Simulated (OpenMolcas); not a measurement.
# Pd⁵⁺ among point charges: CASSCF and CASPT2 levels and susceptibility, part 2 of 2

How does a field of 8 point charges split the states of Pd⁵⁺, and what χT follows?

OpenMolcas 26.06; ANO-RCC-VTZP, DKH2, active space 5 electrons in 5 orbitals (4d), orbitals: per spin and parity. Surroundings: 8 point charges of -1 e arranged as a cube (Oh), 1.8 Å from the ion. The steps go on from the part before.

### 7 CASPT2: IPEA 0.25, imaginary shift 0.1 (closed shells correlated: 4s 4p)

File a.inp:

```
>>> COPY JOB001 $Project.JobIph
&CASPT2
Multistate=1 1
Frozen=8 6
IPEA=0.25
Imaginary=0.1
MaxIter=60
WThr=0.0 0.3 0.05
PrWF=0.5
NoMix
>>> COPY JOB002 $Project.JobIph
&CASPT2
Multistate=24 1 2 3 4 5 6 7 8 9 10 11 12 13 14 15 16 17 18 19 20 21 22
23 24
NoMult
Frozen=8 6
IPEA=0.25
Imaginary=0.1
MaxIter=60
WThr=0.0 0.3 0.05
PrWF=0.5
NoMix
>>> COPY JOB003 $Project.JobIph
&CASPT2
Multistate=75 1 2 3 4 5 6 7 8 9 10 11 12 13 14 15 16 17 18 19 20 21 22
23 24 25 26 27 28 29 30 31 32 33 34 35 36 37 38 39 40 41 42 43 44 45 46
47 48 49 50 51 52 53 54 55 56 57 58 59 60 61 62 63 64 65 66 67 68 69 70
71 72 73 74 75
NoMult
Frozen=8 6
IPEA=0.25
Imaginary=0.1
MaxIter=60
WThr=0.0 0.3 0.05
PrWF=0.5
NoMix
```

The program printed:

```text
Orbital specifications:
      -----------------------

      Symmetry species                           1   2
                                                ag  au
      Frozen orbitals                            8   6
      Inactive orbitals                          1   3
      Active orbitals                            5   0
      Secondary orbitals                        22  23
      Deleted orbitals                           0   0
      Number of basis functions                 36  32
Type of calculation                        SS-CASPT2
      Fock operator                              state-specific
      IPEA shift                                 0.25
      Real shift                                 0.00
      Imaginary shift                            0.10
      The input orbitals will be transformed to quasi-canonical
Reference energy:       -5047.7012288534
      E2 (Non-variational):      -0.3565006155
      Shift correction:          -0.0000821450
      E2 (Variational):          -0.3565827605
      Total energy:           -5048.0578116140
      Residual norm:              0.0000001017
      Reference weight:           0.95157
      Contributions to the CASPT2 correlation energy
      Active & Virtual Only:         -0.0660554942
      One Inactive Excited:          -0.1881092263
      Two Inactive Excited:          -0.1023358950
::    CASPT2 Root  1     Total energy:  -5048.05781161
Orbital specifications:
      -----------------------

      Symmetry species                           1   2
                                                ag  au
      Frozen orbitals                            8   6
      Inactive orbitals                          1   3
      Active orbitals                            5   0
      Secondary orbitals                        22  23
      Deleted orbitals                           0   0
      Number of basis functions                 36  32
Type of calculation                        SS-CASPT2
      Fock operator                              state-specific
      IPEA shift                                 0.25
      Real shift                                 0.00
      Imaginary shift                            0.10
      The input orbitals will be transformed to quasi-canonical
Reference energy:       -5047.5587425171
      E2 (Non-variational):      -0.3703053348
      Shift correction:          -0.0000882733
      E2 (Variational):          -0.3703936081
      Total energy:           -5047.9291361252
      Residual norm:              0.0000000324
      Reference weight:           0.94928
      Contributions to the CASPT2 correlation energy
      Active & Virtual Only:         -0.0741205127
      One Inactive Excited:          -0.1922467531
      Two Inactive Excited:          -0.1039380690
Reference energy:       -5047.5587425171
      E2 (Non-variational):      -0.3709704531
      Shift correction:          -0.0000888597
      E2 (Variational):          -0.3710593128
      Total energy:           -5047.9298018299
      Residual norm:              0.0000000325
      Reference weight:           0.94907
      Contributions to the CASPT2 correlation energy
      Active & Virtual Only:         -0.0743831093
      One Inactive Excited:          -0.1925674930
      Two Inactive Excited:          -0.1040198509
::    CASPT2 Root  1     Total energy:  -5047.92913613
::    CASPT2 Root  2     Total energy:  -5047.92980183
::    CASPT2 Root  3     Total energy:  -5047.92957074
::    CASPT2 Root  4     Total energy:  -5047.92469225
::    CASPT2 Root  5     Total energy:  -5047.92459506
::    CASPT2 Root  6     Total energy:  -5047.92473547
::    CASPT2 Root  7     Total energy:  -5047.92429443
::    CASPT2 Root  8     Total energy:  -5047.92423719
::    CASPT2 Root  9     Total energy:  -5047.92368522
::    CASPT2 Root 10     Total energy:  -5047.89201938
::    CASPT2 Root 11     Total energy:  -5047.89300817
::    CASPT2 Root 12     Total energy:  -5047.89310393
::    CASPT2 Root 13     Total energy:  -5047.90043627
::    CASPT2 Root 14     Total energy:  -5047.90040086
::    CASPT2 Root 15     Total energy:  -5047.90050993
::    CASPT2 Root 16     Total energy:  -5047.89954938
::    CASPT2 Root 17     Total energy:  -5047.89947128
::    CASPT2 Root 18     Total energy:  -5047.84008218
::    CASPT2 Root 19     Total energy:  -5047.83820122
::    CASPT2 Root 20     Total energy:  -5047.83816023
::    CASPT2 Root 21     Total energy:  -5047.83844003
::    CASPT2 Root 22     Total energy:  -5047.83391752
::    CASPT2 Root 23     Total energy:  -5047.83412494
::    CASPT2 Root 24     Total energy:  -5047.83404806
Orbital specifications:
      -----------------------

      Symmetry species                           1   2
                                                ag  au
      Frozen orbitals                            8   6
      Inactive orbitals                          1   3
      Active orbitals                            5   0
      Secondary orbitals                        22  23
      Deleted orbitals                           0   0
      Number of basis functions                 36  32
Type of calculation                        SS-CASPT2
      Fock operator                              state-specific
      IPEA shift                                 0.25
      Real shift                                 0.00
      Imaginary shift                            0.10
      The input orbitals will be transformed to quasi-canonical
Reference energy:       -5047.4963319992
      E2 (Non-variational):      -0.3714459142
      Shift correction:          -0.0000867490
      E2 (Variational):          -0.3715326632
      Total energy:           -5047.8678646624
      Residual norm:              0.0000006937
      Reference weight:           0.94944
      Contributions to the CASPT2 correlation energy
      Active & Virtual Only:         -0.0714533132
      One Inactive Excited:          -0.2008527812
      Two Inactive Excited:          -0.0991398198
Reference energy:       -5047.4963319992
      E2 (Non-variational):      -0.3717178144
      Shift correction:          -0.0000869826
      E2 (Variational):          -0.3718047970
      Total energy:           -5047.8681367962
      Residual norm:              0.0000006986
      Reference weight:           0.94937
      Contributions to the CASPT2 correlation energy
      Active & Virtual Only:         -0.0715369905
      One Inactive Excited:          -0.2010038207
      Two Inactive Excited:          -0.0991770033
::    CASPT2 Root  1     Total energy:  -5047.86786466
::    CASPT2 Root  2     Total energy:  -5047.86813680
::    CASPT2 Root  3     Total energy:  -5047.86794218
::    CASPT2 Root  4     Total energy:  -5047.86530405
::    CASPT2 Root  5     Total energy:  -5047.86529648
::    CASPT2 Root  6     Total energy:  -5047.86529461
::    CASPT2 Root  7     Total energy:  -5047.86483698
::    CASPT2 Root  8     Total energy:  -5047.86325685
::    CASPT2 Root  9     Total energy:  -5047.86335539
::    CASPT2 Root 10     Total energy:  -5047.86354638
::    CASPT2 Root 11     Total energy:  -5047.86178423
::    CASPT2 Root 12     Total energy:  -5047.86171827
::    CASPT2 Root 13     Total energy:  -5047.86098134
::    CASPT2 Root 14     Total energy:  -5047.84916717
::    CASPT2 Root 15     Total energy:  -5047.84919295
::    CASPT2 Root 16     Total energy:  -5047.84906749
::    CASPT2 Root 17     Total energy:  -5047.84387627
::    CASPT2 Root 18     Total energy:  -5047.84380011
::    CASPT2 Root 19     Total energy:  -5047.83605260
::    CASPT2 Root 20     Total energy:  -5047.83604462
::    CASPT2 Root 21     Total energy:  -5047.83603776
::    CASPT2 Root 22     Total energy:  -5047.83062731
::    CASPT2 Root 23     Total energy:  -5047.83063368
::    CASPT2 Root 24     Total energy:  -5047.83008457
::    CASPT2 Root 25     Total energy:  -5047.82901940
::    CASPT2 Root 26     Total energy:  -5047.82055818
::    CASPT2 Root 27     Total energy:  -5047.82055465
::    CASPT2 Root 28     Total energy:  -5047.82052016
::    CASPT2 Root 29     Total energy:  -5047.82175403
::    CASPT2 Root 30     Total energy:  -5047.82151148
```

Time for this run: 9.6 s (1 thread, shared host).

SS-CASPT2: lowest energy less the reference's lowest, -0.3566 hartree; reference weights 0.940 to 0.952.

States without spin-orbit coupling:

| state | degeneracy | E (cm-1) | free-ion L (%) |
| --- | --- | --- | --- |
| 6A1 | 1 | 0 | S (100) |
| 4T1 | 3 | 28161 | G (83) |
| 4T2 | 3 | 29220 | G (99) |
| 4E | 2 | 29310 | G (100) |
| 4A1 | 1 | 29437 | G (100) |
| 4T2 | 3 | 34537 | D (97) |
| 4E | 2 | 34743 | D (100) |
| 4T1 | 3 | 36236 | P (83) |
| 2T2 | 3 | 41663 | I (78) |
| 2A2 | 1 | 42251 | I (88) |
| 2T1 | 3 | 42286 | I (91) |
| 2T2 | 3 | 42671 | I (92) |
| 2E | 2 | 43030 | I (98) |
| 2A1 | 1 | 43199 | I (100) |
| 2T2 | 3 | 45798 | D (56) |
| 2E | 2 | 46962 | D (85) |
| 4A2 | 1 | 47786 | F (100) |
| 4T1 | 3 | 48184 | F (99) |
| 2T1 | 3 | 48672 | F (81) |
| 4T2 | 3 | 49114 | F (96) |
| 2T2 | 3 | 49900 | F (39) |
| 2A2 | 1 | 50214 | F (88) |
| 2E | 2 | 51835 | G (54) |
| 2A1 | 1 | 51936 | G (100) |

With spin-orbit coupling:

```csv
E (cm-1),Degeneracy,Label,2S+1,g
0,4,Γ8,6,
0,2,Γ7,6,3.33 3.33 3.33
27390,4,Γ8,4,
27920,2,Γ7,4,2.45 2.45 2.45
27990,2,Γ6,4,2.00 2.00 2.00
28030,4,Γ8,4,
28890,2,Γ7,4,1.72 1.72 1.72
29010,4,Γ8,4,
29010,2,Γ6,4,1.20 1.20 1.20
29150,4,Γ8,4,
29400,2,Γ7,4,1.51 1.51 1.51
29420,4,Γ8,4,
29420,2,Γ6,4,3.50 3.50 3.50
29640,4,Γ8,4,
32440,2,Γ7,4,1.91 1.91 1.91
32740,4,Γ8,4,
33140,4,Γ8,4,
33850,2,Γ7,4,3.75 3.75 3.75
34310,2,Γ6,4,0.78 0.78 0.78
34630,4,Γ8,4,
35020,2,Γ6,4,3.19 3.19 3.19
37260,2,Γ6,4,1.79 1.79 1.79
37770,4,Γ8,4,
37850,2,Γ7,4,2.44 2.44 2.44
```

Powder χT (cm³ K/mol): 4.35 at 2 K, 4.36 at 5 K, 4.36 at 10 K, 4.36 at 20 K, 4.36 at 50 K, 4.36 at 100 K, 4.36 at 150 K, 4.36 at 200 K, 4.36 at 250 K, 4.36 at 300 K.

A ligand-field fit to the states below 45000 cm-1 gives 10Dq = -2762 cm-1, B = 790 cm-1 and C = 4309 cm-1 (C/B = 5.45), with a deviation of 117 cm-1.

### 8 The methods side by side

A. CASSCF
B. SS-CASPT2, IPEA 0.25, imaginary shift 0.1 (closed shells correlated: 4s 4p)

```csv
method,ground state,first gap with spin-orbit (cm-1),χT at 300 K
A,6A1,0.1,4.36
B,6A1,0.3,4.36
```

### 9 Summary of results

This closing draws on all 2 parts.

```
                 quantity                                                                        value
                   method  SS-CASPT2, IPEA 0.25, imaginary shift 0.1 (closed shells correlated: 4s 4p)
   spin-free ground state                                              6A1, 1-fold in its orbital part
             lowest level                                                                    4-fold Γ8
               next level                                                                     0.3 cm⁻¹
              χT at 300 K                                                               4.36 cm³ K/mol
effective moment at 300 K                                                                      5.90 μB
```

Cost by method:

```csv
method,time of its own steps,time with the reference
A. CASSCF,19 s,19 s
"B. SS-CASPT2, IPEA 0.25, imaginary shift 0.1, +4s 4p",9.6 s,29 s
```

Times are of one thread on a shared host.

The spin-free ground state (6A1) comes to 100 % from free-ion S terms and keeps the highest spin of the shell. χT at 300 K is 4.36, against 4.39 cm³ K/mol for the spin alone, as a half-filled shell (L = 0) has no orbital moment. An active space of the d shell alone favours high spin; real ions in strong fields can be low spin. A ligand-field fit to the states below 45000 cm-1 gives 10Dq = -2762 cm-1, B = 790 cm-1 and C = 4309 cm-1 (C/B = 5.45), with a deviation of 117 cm-1. CASPT2 does not keep the components of a term degenerate, and the means are used. The field of point charges can differ much from that of real complexes. With metal d orbitals alone active, the gaps between spin states are rough; where two lie within a few thousand cm-1, their order is open. Point charges carry no covalency, so the field is a model and not that of real ligands.

Time and hardware: of two timed runs behind this, the shorter took 9.6 s of wall time and the longer 19 s, on one thread (processor not recorded).
